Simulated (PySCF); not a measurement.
# C5H10O2: NMR shifts

What NMR shifts should C5H10O2 (`CC(=O)OC(C)C`) show?

The runs use PySCF 2.14.0, with density-fitted response routines of our own; the level of theory stands in each step. All values are computed, except where a source is named. Atoms are numbered from 0 throughout.

## 1. The starting structure

17 atoms, charge 0, multiplicity 1; geometry from: GFN2-xTB.

Bonds of the start (Å): C0–C1 1.51, C1–O2 1.20, C1–O3 1.33, O3–C4 1.44, C4–C5 1.52, C4–C6 1.53, C0–H7 1.09, C0–H8 1.09, C0–H9 1.09, C4–H10 1.10, C5–H11 1.09, C5–H12 1.09, C5–H13 1.09, C6–H14 1.09, C6–H15 1.09, C6–H16 1.09.

## 2. Shielding tensors: PBE0/pcSseg-1

What the job is given:

```
{"job": {"kind": "nmr", "xc": "PBE0", "basis": "pcSseg-1"}, "charge": 0, "multiplicity": 1}
C      2.780437     0.028747     0.117631
C      1.386411     0.056002     0.691606
O      1.119397    -0.032363     1.861199
O      0.480713     0.198697    -0.277265
C     -0.905116     0.230667     0.106474
C     -1.653154     0.990953    -0.978819
C     -1.423237    -1.193980     0.274767
H      2.867525    -0.802853    -0.577312
H      3.502882    -0.079129     0.920656
H      2.964352     0.949053    -0.431014
H     -0.973783     0.760033     1.066040
H     -2.705919     1.060024    -0.720376
H     -1.552522     0.472875    -1.928949
H     -1.247356     1.993499    -1.085311
H     -2.476022    -1.174431     0.541345
H     -0.871832    -1.699735     1.063909
H     -1.299773    -1.746029    -0.654489
```

With the program's defaults for keys left out, this is: GIAO PBE0/pcSseg-1 NMR shielding, non-relativistic, gas phase.

Predict these results of the whole session: ¹³C shifts against TMS (PBE0/pcSseg-1, means over atoms taken as alike); ¹H shifts against TMS (PBE0/pcSseg-1, means over atoms taken as alike); ¹⁷O shifts against H2O (PBE0/pcSseg-1).

**Answer**, as computed:

| quantity | value |
| --- | --- |
| ¹³C shifts against TMS (PBE0/pcSseg-1, means over atoms taken as alike) | 175.8, 69.8, 24.0, 23.5 ppm |
| ¹H shifts against TMS (PBE0/pcSseg-1, means over atoms taken as alike) | 5.05, 2.07, 1.26 ppm |
| ¹⁷O shifts against H2O (PBE0/pcSseg-1) | 448.2, 238.4 ppm |
| measured, and computed on the same scale | C4 δ 67.5, 69.8; C5 δ 21.9, 23.5; H10 δ 4.99, 5.05; H11 δ 1.23, 1.26 ppm |

In words: C1 (ester carbonyl carbon) lies farthest downfield among carbon, at 175.8 ppm; it is a carbonyl in resonance with an O or N lone pair, the region of acids, esters and amides. The most deshielded hydrogen is H10 (hydrogen on an sp3 CH bonded to O), at 5.05 ppm: its carbon carries O, hence the downfield position. At PBE0/pcSseg-1: Shielding is most anisotropic at O2 (span 694 ppm, paramagnetic term -516 ppm). Against the measured ¹³C shifts the unscaled results are off by 1.9 ppm on average (signed mean +1.9, 2 signals). 2 measured ¹H shifts can be compared: mean absolute error 0.04 ppm, mean signed error +0.04 ppm. Vibration, temperature and solvent are missing from the calculation, and it holds one conformer, so part of the miss against the measured shifts is not the functional's.

**Sources of the measured values.**

From Pretsch, Buehlmann, Badertscher, Structure Determination of Organic Compounds, 4th ed. (2009), for a solution: ¹³C shift of C4 against TMS 67.5 ppm; ¹³C shift of C5, C6 against TMS 21.9 ppm; ¹H shift of H10 against TMS 4.99 ppm; ¹H shift of H11, H12, H13, H14, H15, H16 against TMS 1.23 ppm.

Timing: the PBE0/pcSseg-1 NMR shielding run behind this (17 atoms in its input) took 16 s on one thread (processor not recorded).
